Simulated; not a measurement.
**Al2Ru: substituted relatives**

Aim: put other elements on the sites of Al2Ru (Ru → Si; Al → Si, Ru → Mo), relax each crystal within the symmetry of the start, and see how size, gap and stability follow.

Computed with an electronic-structure code (DFT PBE, scalar-relativistic, plane waves, PAW, unless a step's input says otherwise).

## Step 1: Starting point

It takes space group I4/mmm (No. 139, tetragonal). The conventional cell has a = 3.150 Å, b = 3.150 Å, c = 8.474 Å, α = 90.00°, β = 90.00°, γ = 90.00°. Al (site symmetry 4mm) is surrounded by 5 Ru at 2.60 to 2.89 Å and 5 Al at 2.70 to 2.71 Å. Around Ru (site symmetry 4/mmm) lie 10 Al at 2.60 to 2.89 Å.

Structure file:

```cif
data_structure
_symmetry_space_group_name_H-M 'I4/mmm'
_symmetry_Int_Tables_number 139
_cell_length_a 3.1497
_cell_length_b 3.1497
_cell_length_c 8.4745
_cell_angle_alpha 90.000
_cell_angle_beta 90.000
_cell_angle_gamma 90.000
_cell_volume 84.07
loop_
_atom_site_label
_atom_site_type_symbol
_atom_site_symmetry_multiplicity
_atom_site_Wyckoff_symbol
_atom_site_fract_x
_atom_site_fract_y
_atom_site_fract_z
_atom_site_occupancy
Al1 Al 4 e 0.50000 0.50000 0.15936 1
Ru1 Ru 2 a 0.00000 0.00000 0.00000 1
```

It goes back to an entry of the Materials Project, which need not be the stable form.

This cell was relaxed beforehand with the same method: volume 14.01 Å³/atom, gap on the mesh none (metal).

## Step 2: Swap Ru → Si

The start of Al2Si: fractional positions of relaxed Al2Ru, cell scaled by 0.939, a guess from tabulated radii.

## Step 3: Probe: one point at the start (Al2Si)

input.yaml reads:

```yaml
crystal:
  lattice:
    - [-1.4788743205, 1.4788743205, 3.9789907093]
    - [1.4788743205, -1.4788743205, 3.9789907093]
    - [1.4788743205, 1.4788743205, -3.9789907093]
  atoms:
    - { symbol: Al, position: [0.6593576068, 0.6593576068, 0.0] }
    - { symbol: Al, position: [0.3406423932, 0.3406423932, 0.0] }
    - { symbol: Si, position: [0.0, 0.0, 0.0] }
basis:
  ecutwfc: 420
kpoints:
  mp_grid: { grid: [8, 8, 8] }
hamiltonian:
  xc: pbe
scf:
  occupations: { method: gaussian, width: 0.1 }
output:
  forces: true
  stress: true
  eigenvalues: true
```

On the command line:

```bash
dft run input.yaml --threads 1 --pin off --max-ram 2560MiB --backend cpu --events-out ev --progress --plain --runs-dir out
```

What it wrote, cut to the lines that bear on the results:

```text
Warning: RAYON_NUM_THREADS=1 ignored (pool sized by the plan → 1); use --threads N
[...]
Pseudopotentials: kind: paw
Pseudopotential: Al, paw, valence charge 3, recommended cutoff 420 eV (normal), Al.paw
Pseudopotential: Si, paw, valence charge 4, recommended cutoff 420 eV (normal), Si.paw
Functional definition: PBE
[...]
Crystal: 3 atoms, lattice volume = 34.809 Å³
Basis set: ecut = 420 eV, 681 PW (Γ), FFT grids on a1+a3, a2+a3, a3, exchange–correlation on 40×40×64 points (8 copies of the dense FFT grid, shifted against one another)
Bands: 9, of which v1, the nominal top of the filled ones, is band 5 counted from 1 (4 counted from 0)
Symmetry: 16 space group operations
[...]
SCF converged after 6 iterations
Free energy (F): -1708.659757 eV
[...]
E sigma→0 (E₀):  -1708.657178 eV
Entropy (-TS):   -0.005159 eV (-1.720 meV/atom)
Fermi energy:    12.768124 eV
[...]
--- Forces (eV/Å), atoms counted from 1 ---
  atom   1  Al     0.00000000     0.00000000     0.68180544
  atom   2  Al     0.00000000    -0.00000000    -0.68180544
  atom   3  Si     0.00000000    -0.00000000    -0.00000000
[...]
--- Stress (GPa, compression-positive) ---
       52.108093       0.000000      -0.000000
        0.000000      52.108093      -0.000000
        0.000000      -0.000000      50.590469
  P = ⅓ Tr σ = 51.6022 GPa (516.022 kbar)
--- Band table (eV; the first three rows and the last of 59) ---
  k-point 0: bands = ["-2.1692", "6.8054", "7.0344", "13.7750", "13.7750", "15.8521", "16.1252", "16.1252", "16.9634"]
[...]
```

It took 1.9 s on 1 thread of Intel Xeon at 2.70GHz, shared host; peak memory 0.32 GiB.

From the probe: pressure 51.6 GPa, largest force 0.68 eV/Å, gap on this mesh none (metal). With stress or forces this large, a rough relaxation on a coarse mesh goes ahead of the careful one.

## Step 4: A loose first relaxation (Al2Si)

input.yaml: that of step 3 with these lines changed.

```diff
@@ -12,3 +12,3 @@
 kpoints:
-  mp_grid: { grid: [8, 8, 8] }
+  mp_grid: { grid: [10, 10, 10] }
 hamiltonian:
@@ -21 +21,6 @@
   eigenvalues: true
+relax:
+  adjacent_minimum: "off"
+  f_tol: 0.05
+  max_steps: 60
+  cell: { stress_tol: 0.5 }
```

On the command line:

```bash
dft run input.yaml --threads 1 --pin off --max-ram 2560MiB --backend cpu --events-out ev --progress --plain --runs-dir out
```

What it wrote:

```text
Warning: RAYON_NUM_THREADS=1 ignored (pool sized by the plan → 1); use --threads N
basis.fft_grid_basis auto: the FFT boxes are laid along the combinations [[1, 0, 1], [0, 1, 1], [0, 0, 1]] of the cell's own vectors, 2.958, 2.958 and 4.495 Å long. The dense box has 20×20×32 points. Along the cell's own vectors, as sized, it would have 32×32×32, 2.56 times as many. Of the 16 symmetry operations that the crystal satisfies within crystal.symmetry.tolerance (time reversal apart; of a slab, those that keep its plane) the dense box along the cell's own vectors carries 16, and the one as laid loses 12 of those. basis.fft_grid_basis: typed keeps the cell's own vectors: state it where this run's energies or levels are differenced outside the engine with another run's, or held beside a run that keeps those vectors.
Engine: dft, x86_64-unknown-linux-gnu
[... 4 set-up lines as earlier in the session ...]
  parameter kappa = 0.804
  parameter beta = 0.06672455060314922
  exchange = pbe_x(kappa = kappa, mu = beta*pi^2/3)
  correlation = pbe_c(beta = beta)
Crystal: 3 atoms, lattice volume = 34.809 Å³
Basis set: ecut = 420 eV, 681 PW (Γ), FFT grids on a1+a3, a2+a3, a3, exchange–correlation on 40×40×64 points (8 copies of the dense FFT grid, shifted against one another)
Bands: 9, of which v1, the nominal top of the filled ones, is band 5 counted from 1 (4 counted from 0)
[... 1 set-up line as earlier in the session ...]
Space group: I4/mmm (ITA 139), of the structure as read, at distance tolerance 3.3e-5 Å
k-points: 102 of 1000
Non-local potential: Al, projectors of the file, l = 0: 2, l = 1: 2, l = 2: 1
Non-local potential: Si, projectors of the file, l = 0: 2, l = 1: 2, l = 2: 2
PAW form: soft (Blöchl's): semilocal exchange-correlation on the pseudo side does not see the compensation charge
PAW one-centre angular grid: Al, 110 points (default); XC on 64 Gauss nodes
PAW one-centre angular grid: Si, 110 points (default); XC on 64 Gauss nodes
Initial density: superposition of atomic densities (neutral atoms: chi_scale 0, normalization atom), corrected by the library's trained network
Initial wavefunctions: pseudopotential atomic-orbital guess
Functional: x = pbe(κ = 0.804, μ = 0.2195149727645171), c = pbe(β = 0.06672455060314922)
SCF iter   1: F=—  HF=-1708.680898 eV  |F-HF|=—  |Δ(HF+E_count)|=         —  Δρ=2.56e-3  dr2=2.05e-3  ethr=1.77e-3  ⟨swp⟩=6.3  Hψ=7846  notcnv=0
preconditioner: auto → none  [metal: Δε(μ)=0.016 eV  Ē_g=9.672 eV  σ=0.100 eV  W_gap=0.09  n_scr=2 (ndim 8)  ℏωp=19.9 eV  f_vac=0.000  D(μ)=1.00/eV (n_scr^D=10)  sad-step TF]
SCF iter   2: F=—  HF=-1708.680621 eV  |F-HF|=—  |Δ(HF+E_count)|=   2.78e-4  Δρ=1.51e-3  dr2=6.96e-4  ethr=2.05e-5  ⟨swp⟩=1.1  Hψ=1770  notcnv=0
SCF iter   3: F=—  HF=-1708.680448 eV  |F-HF|=—  |Δ(HF+E_count)|=   1.73e-4  Δρ=8.19e-5  dr2=4.20e-6  ethr=6.96e-6  ⟨swp⟩=2.0  Hψ=1316  notcnv=0
SCF iter   4: F=—  HF=-1708.680496 eV  |F-HF|=—  |Δ(HF+E_count)|=   4.83e-5  Δρ=3.31e-5  dr2=1.05e-6  ethr=4.20e-8  ⟨swp⟩=2.2  Hψ=1327  notcnv=0
iter 5 did not close the SCF: its close was put off for the readings that it lacked (scf_convergence_deferred on its scf_iter line)
SCF iter   5: F=-1708.680496 eV  HF=-1708.680496 eV  |F-HF|=2.52e-8  |Δ(HF+E_count)|=   2.72e-7  Δρ=9.17e-6  dr2=3.59e-8  ethr=1.05e-8  ⟨swp⟩=2.4  Hψ=1280  notcnv=0
SCF iter   6: F=-1708.680496 eV  HF=-1708.680496 eV  |F-HF|=6.07e-10  |Δ(HF+E_count)|=   1.12e-8  Δρ=2.32e-6  dr2=1.64e-9  ethr=3.59e-10  ⟨swp⟩=3.2  Hψ=4062  notcnv=0
SCF 1 converged in 6 iterations: F = -1708.680496 eV  dr2 = 1.64e-9
relax step   1: F+E_penalty+E_count = -1708.68049598 eV  Δ(F+E_penalty+E_count) = +0.000e0 eV  max|allowed force component| = 6.742e-1 eV/Å  Δτ_max = 0.0000 Å  P = +51.739 GPa  Ω = 34.809 Å³  (6 SCF iters, dr2 threshold 1.00e-7 eV, accepted)
Crystal: 3 atoms, lattice volume = 39.683 Å³
Basis set: ecut = 420 eV, 785 PW (Γ), FFT grids on a1+a3, a2+a3, a3, exchange–correlation on 40×40×64 points (8 copies of the dense FFT grid, shifted against one another)
Initial density: handed on by an earlier stage of this run
Initial wavefunctions: those handed on with the density
iter 1 solved again at ethr=1.01e-4 eV; its pass at ethr=3.10e-3 eV (dr2=1.01e-2 eV) is discarded
SCF iter   1: F=—  HF=-1709.794927 eV  |F-HF|=—  |Δ(HF+E_count)|=         —  Δρ=4.93e-3  dr2=1.02e-2  ethr=1.01e-4  ⟨swp⟩=1.0  Hψ=8256  notcnv=0
preconditioner: auto → Kerker (q_TF=auto, 2.168 Å⁻¹)  [metal: Δε(μ)=0.036 eV  Ē_g=8.908 eV  σ=0.100 eV  W_gap=0.20  n_scr=10 (ndim 8)  ℏωp=18.6 eV  f_vac=0.000  D(μ)=0.76/eV (n_scr^D=2)]
SCF iter   2: F=—  HF=-1709.786597 eV  |F-HF|=—  |Δ(HF+E_count)|=   8.33e-3  Δρ=3.25e-3  dr2=4.49e-3  ethr=1.01e-4  ⟨swp⟩=1.0  Hψ=918  notcnv=0
SCF iter   3: F=—  HF=-1709.782768 eV  |F-HF|=—  |Δ(HF+E_count)|=   3.83e-3  Δρ=5.50e-4  dr2=1.27e-4  ethr=4.49e-5  ⟨swp⟩=1.1  Hψ=957  notcnv=0
SCF iter   4: F=—  HF=-1709.782724 eV  |F-HF|=—  |Δ(HF+E_count)|=   4.43e-5  Δρ=3.63e-5  dr2=5.86e-7  ethr=1.27e-6  ⟨swp⟩=2.1  Hψ=1374  notcnv=0
SCF iter   5: F=-1709.782724 eV  HF=-1709.782724 eV  |F-HF|=7.95e-9  |Δ(HF+E_count)|=   1.76e-7  Δρ=5.96e-6  dr2=1.46e-8  ethr=3.00e-9  ⟨swp⟩=5.1  Hψ=4876  notcnv=0
SCF 2 converged in 5 iterations: F = -1709.782724 eV  dr2 = 1.46e-8
relax step   2: F+E_penalty+E_count = -1709.78272393 eV  Δ(F+E_penalty+E_count) = -1.102e0 eV  max|allowed force component| = 3.780e-1 eV/Å  Δτ_max = 0.0010 Å  P = +23.130 GPa  Ω = 39.683 Å³  energy of the carried Pulay correction = -1.697e-3 eV  (5 SCF iters, dr2 threshold 3.00e-7 eV, accepted)
Crystal: 3 atoms, lattice volume = 44.700 Å³
Basis set: ecut = 420 eV, 891 PW (Γ), FFT grids on a1+a3, a2+a3, a3, exchange–correlation on 40×40×64 points (8 copies of the dense FFT grid, shifted against one another)
iter 1 solved again at ethr=7.92e-5 eV; its pass at ethr=3.10e-3 eV (dr2=7.92e-3 eV) is discarded
SCF iter   1: F=—  HF=-1710.233577 eV  |F-HF|=—  |Δ(HF+E_count)|=         —  Δρ=3.64e-3  dr2=7.90e-3  ethr=7.92e-5  ⟨swp⟩=1.0  Hψ=8226  notcnv=0
preconditioner: auto → Kerker (q_TF=auto, 2.126 Å⁻¹)  [metal: Δε(μ)=0.053 eV  Ē_g=8.250 eV  σ=0.100 eV  W_gap=0.29  n_scr=10 (ndim 8)  ℏωp=17.6 eV  f_vac=0.000  D(μ)=1.16/eV (n_scr^D=10)]
SCF iter   2: F=—  HF=-1710.228376 eV  |F-HF|=—  |Δ(HF+E_count)|=   5.20e-3  Δρ=2.39e-3  dr2=3.28e-3  ethr=7.90e-5  ⟨swp⟩=1.0  Hψ=918  notcnv=0
SCF iter   3: F=—  HF=-1710.225934 eV  |F-HF|=—  |Δ(HF+E_count)|=   2.44e-3  Δρ=3.74e-4  dr2=6.75e-5  ethr=3.28e-5  ⟨swp⟩=1.6  Hψ=1159  notcnv=0
SCF iter   4: F=—  HF=-1710.225885 eV  |F-HF|=—  |Δ(HF+E_count)|=   4.85e-5  Δρ=2.62e-5  dr2=4.52e-7  ethr=6.75e-7  ⟨swp⟩=2.2  Hψ=1386  notcnv=0
SCF iter   5: F=-1710.225885 eV  HF=-1710.225885 eV  |F-HF|=5.53e-9  |Δ(HF+E_count)|=   1.50e-7  Δρ=3.94e-6  dr2=9.37e-9  ethr=3.00e-9  ⟨swp⟩=4.9  Hψ=4608  notcnv=0
SCF 3 converged in 5 iterations: F = -1710.225885 eV  dr2 = 9.37e-9
relax step   3: F+E_penalty+E_count = -1710.22588483 eV  Δ(F+E_penalty+E_count) = -4.432e-1 eV  max|allowed force component| = 1.556e-1 eV/Å  Δτ_max = 0.0045 Å  P = +6.331 GPa  Ω = 44.700 Å³  energy of the carried Pulay correction = -3.229e-3 eV  (5 SCF iters, dr2 threshold 3.00e-7 eV, accepted)
[... from here on, the SCF cycles and remarks between the steps are left out ...]
relax step   4: F+E_penalty+E_count = -1710.28790387 eV  Δ(F+E_penalty+E_count) = -6.202e-2 eV  max|allowed force component| = 6.186e-2 eV/Å  Δτ_max = 0.0070 Å  P = +1.413 GPa  Ω = 46.954 Å³  energy of the carried Pulay correction = -3.856e-3 eV  (5 SCF iters, dr2 threshold 3.00e-7 eV, accepted)
relax step   5: F+E_penalty+E_count = -1710.30436068 eV  Δ(F+E_penalty+E_count) = -1.646e-2 eV  max|allowed force component| = 7.728e-2 eV/Å  Δτ_max = 0.0044 Å  P = +0.460 GPa  Ω = 47.506 Å³  energy of the carried Pulay correction = -4.005e-3 eV  (5 SCF iters, dr2 threshold 3.00e-7 eV, accepted)
relax step   6: F+E_penalty+E_count = -1710.30972478 eV  Δ(F+E_penalty+E_count) = -5.364e-3 eV  max|allowed force component| = 7.926e-2 eV/Å  Δτ_max = 0.0186 Å  P = +0.053 GPa  Ω = 47.774 Å³  energy of the carried Pulay correction = -4.076e-3 eV  (5 SCF iters, dr2 threshold 3.00e-7 eV, accepted)
relax step   7: F+E_penalty+E_count = -1710.30719421 eV  Δ(F+E_penalty+E_count) = +2.531e-3 eV  max|allowed force component| = 3.869e-4 eV/Å  Δτ_max = 0.0011 Å  P = +0.020 GPa  Ω = 47.929 Å³  energy of the carried Pulay correction = -4.118e-3 eV  (5 SCF iters, dr2 threshold 3.00e-7 eV, rejected (line search))
relax step   8: F+E_penalty+E_count = -1710.31109482 eV  Δ(F+E_penalty+E_count) = -1.370e-3 eV  max|allowed force component| = 6.228e-3 eV/Å  Δτ_max = 0.0055 Å  P = -0.009 GPa  Ω = 47.842 Å³  energy of the carried Pulay correction = -4.095e-3 eV  (5 SCF iters, accepted)
relax step   9: F+E_penalty+E_count = -1710.33529471 eV  Δ(F+E_penalty+E_count) = -2.420e-2 eV  max|allowed force component| = 9.058e-3 eV/Å  Δτ_max = 0.0000 Å  P = +0.442 GPa  Ω = 47.842 Å³  stress off target by 7.68e-1 GPa  SCF on the basis re-selected at this cell (its energy is not comparable with the rows above)  (5 SCF iters)
relax step  10: F+E_penalty+E_count = -1710.33646208 eV  Δ(F+E_penalty+E_count) = -1.167e-3 eV  max|allowed force component| = 1.090e-2 eV/Å  Δτ_max = 0.0014 Å  P = -0.088 GPa  Ω = 48.224 Å³  energy of the carried Pulay correction = -1.420e-4 eV  (4 SCF iters, dr2 threshold 3.00e-7 eV, accepted)
iter 1 solved again at ethr=1.46e-8 eV; its pass at ethr=3.10e-3 eV (dr2=1.46e-6 eV) is discarded
SCF iter   1: F=—  HF=-1710.336637 eV  |F-HF|=—  |Δ(HF+E_count)|=         —  Δρ=1.28e-5  dr2=1.61e-8  ethr=1.46e-8  ⟨swp⟩=3.0  Hψ=9944  notcnv=0
preconditioner: auto → Kerker (q_TF=auto, 2.099 Å⁻¹)  [metal: Δε(μ)=0.026 eV  Ē_g=7.847 eV  σ=0.100 eV  W_gap=0.14  n_scr=10 (ndim 8)  ℏωp=16.9 eV  f_vac=0.000  D(μ)=0.98/eV (n_scr^D=2)]
SCF iter   2: F=—  HF=-1710.336614 eV  |F-HF|=—  |Δ(HF+E_count)|=   2.29e-5  Δρ=6.63e-6  dr2=4.30e-9  ethr=1.61e-10  ⟨swp⟩=2.0  Hψ=1433  notcnv=0
SCF iter   3: F=-1710.336614 eV  HF=-1710.336614 eV  |F-HF|=8.19e-12  |Δ(HF+E_count)|=   2.28e-8  Δρ=7.10e-7  dr2=1.88e-10  ethr=3.00e-11  ⟨swp⟩=4.8  Hψ=4186  notcnv=0
SCF 11 converged in 3 iterations: F = -1710.336614 eV  dr2 = 1.88e-10
relax step  11: F+E_penalty+E_count = -1710.33661397 eV  Δ(F+E_penalty+E_count) = -1.519e-4 eV  max|allowed force component| = 1.088e-2 eV/Å  Δτ_max = 0.0000 Å  P = -0.088 GPa  Ω = 48.224 Å³  stress off target by 2.38e-1 GPa  SCF on the basis re-selected at this cell (its energy is not comparable with the rows above)  (3 SCF iters)
basis re-selected at this cell: Δ(F+E_penalty+E_count) = -1.519e-4 eV, ΔP = +0.000 GPa vs the last step (what re-selecting the basis moved, of the pressure what is left beyond the Pulay correction that the steps carried, after the strain that the cell walked since its last selection, with what the two solves' SCF thresholds leave and, on support functions, any second-order correction that the steps lacked; it is no measure of the basis error at this ecutwfc). This SCF's stress stands 2.38e-1 GPa from its target on what of the cell is left free (relax.cell.stress_tol is 5.00e-1 GPa) and its largest allowed force component is 1.09e-2 eV/Å (relax.f_tol is 5.00e-2 eV/Å): within both
SCF converged after 3 iterations
Free energy (F): -1710.336614 eV
Harris-Foulkes:  -1710.336614 eV  (|F-HF|=8.19e-12)
Internal energy: -1710.331733 eV  (E = F + TS)
E sigma→0 (E₀):  -1710.334174 eV
Entropy (-TS):   -0.004881 eV (-1.627 meV/atom)
Fermi energy:    8.515920 eV
--- Per-component energies (eV) ---
  E_band       = 37.080763
  E_kinetic    = 85.908359
  E_local      = 12.960768  (includes V_loc(G=0)·N_el)
  E_nonlocal   = 46.197464
  E_hartree    = 3.314521
  E_xc         = -135.174234
  E_vxc        = -105.338302  (∫ρ·V_xc dr)
  E_paw        = -1446.885059  (= ΣΔE_a)
  E_vpaw       = -9.276538  (= ΣTr[D̂ρ^β])
  E_aug_tail   = 0.000003  (compensation charges beyond the density's cutoff)
  E_ewald      = -276.653555
  E_smearing   = -0.004881  (= −TS)
  E_closure    = 0.000000  (closes the sum)
  Σ components = -1710.336614   (vs F -1710.336614, Δ=0.00e0)
--- Forces (eV/Å), atoms counted from 1 ---
  atom   1  Al     0.00000000     0.00000000     0.01088090
  atom   2  Al     0.00000000     0.00000000    -0.01088090
  atom   3  Si     0.00000000     0.00000000     0.00000000
  max |Σ_I F_I| component: 2.78e-17 eV/Å
--- Stress (GPa, compression-positive) ---
       -0.238363       0.000000       0.000000
        0.000000      -0.238363       0.000000
        0.000000       0.000000       0.212866
  P = ⅓ Tr σ = -0.0880 GPa (-0.880 kbar)
--- Band table (eV; the first three rows and the last of 102) ---
  k-point 0: bands = ["-3.6341", "4.8957", "5.0976", "8.8386", "8.8386", "10.2238", "10.4936", "10.4936", "12.3496"]
  k-point 1: bands = ["-3.3906", "5.0634", "5.3318", "7.3593", "7.8830", "9.2373", "9.3084", "12.0712", "13.7570"]
  k-point 2: bands = ["-2.6650", "5.4199", "5.7495", "6.0467", "6.4837", "7.7007", "8.1219", "11.7129", "14.8468"]
  k-point 101: bands = ["-2.0408", "-0.7173", "7.5587", "7.5587", "8.7749", "10.3344", "14.0198", "15.2613", "15.2613"]
--- Relaxed structure (9 steps of the walk, 8 accepted, 2 SCFs on fresh bases) ---
  F+E_penalty+E_count = -1710.33661397 eV   max|allowed force component| = 1.088e-2 eV/Å   (the final SCF, on the basis selected at the relaxed cell)
  cell:  # Å, volume = 48.2237 Å³
    - [-1.7181328255498263, 1.7181328255498263, 4.0840119786231055]
    - [1.7181328255498263, -1.7181328255498263, 4.0840119786231055]
    - [1.7181328255498263, 1.7181328255498263, -4.0840119786231055]
  atoms:
    - { symbol: Al, position: [0.6630632619726773, 0.6630632619726773, 5.425835598523726e-34] }
    - { symbol: Al, position: [0.33693673802732244, 0.33693673802732244, 7.842473313710763e-34] }
    - { symbol: Si, position: [2.950511054094897e-35, -1.3392607071977877e-33, -1.3097555966568387e-33] }
```

Run time: 30 s. Hardware: 1 thread of Intel Xeon at 2.70GHz, shared host; peak memory 0.38 GiB.

Relaxation path:

| step | energy from step 1 (eV/cell) | largest force component (eV/Å) | pressure (GPa) | volume (Å³) |
| --- | --- | --- | --- | --- |
| 1 | 0.0000 | 0.6742 | 51.74 | 34.81 |
| 2 | -1.1022 | 0.3780 | 23.13 | 39.68 |
| 3 | -1.5454 | 0.1556 | 6.33 | 44.70 |
| 4 | -1.6074 | 0.0619 | 1.41 | 46.95 |
| 5 | -1.6239 | 0.0773 | 0.46 | 47.51 |
| 6 | -1.6292 | 0.0793 | 0.05 | 47.77 |
| 7 | -1.6267 | 0.0004 | 0.02 | 47.93 |
| 8 | -1.6306 | 0.0062 | -0.01 | 47.84 |
| 9 | -1.6548 | 0.0091 | 0.44 | 47.84 |
| 10 | -1.6560 | 0.0109 | -0.09 | 48.22 |
| 11 | -1.6561 | 0.0109 | -0.09 | 48.22 |

Step 1 is the start. Steps 9, 11 each repeat the geometry before them on a plane-wave basis chosen anew, so the energy can jump there without any move. Step 7 was tried and not accepted.

Lengths and angles in the start's conventional setting:

|  | before | after | change |
| --- | --- | --- | --- |
| a (Å) | 2.958 | 3.436 | +16.2 % |
| b (Å) | 2.958 | 3.436 | +16.2 % |
| c (Å) | 7.958 | 8.168 | +2.6 % |
| volume (Å³/atom) | 11.60 | 16.07 | +38.5 % |
| shortest distance (Å) | 2.446 | 2.664 | +8.9 % |
| space group (0.01 Å) | I4/mmm | I4/mmm | same |

The run keeps the 16 symmetry operations of the start, so it could not have lowered the symmetry.

(Part 1 of 4 ends here.)
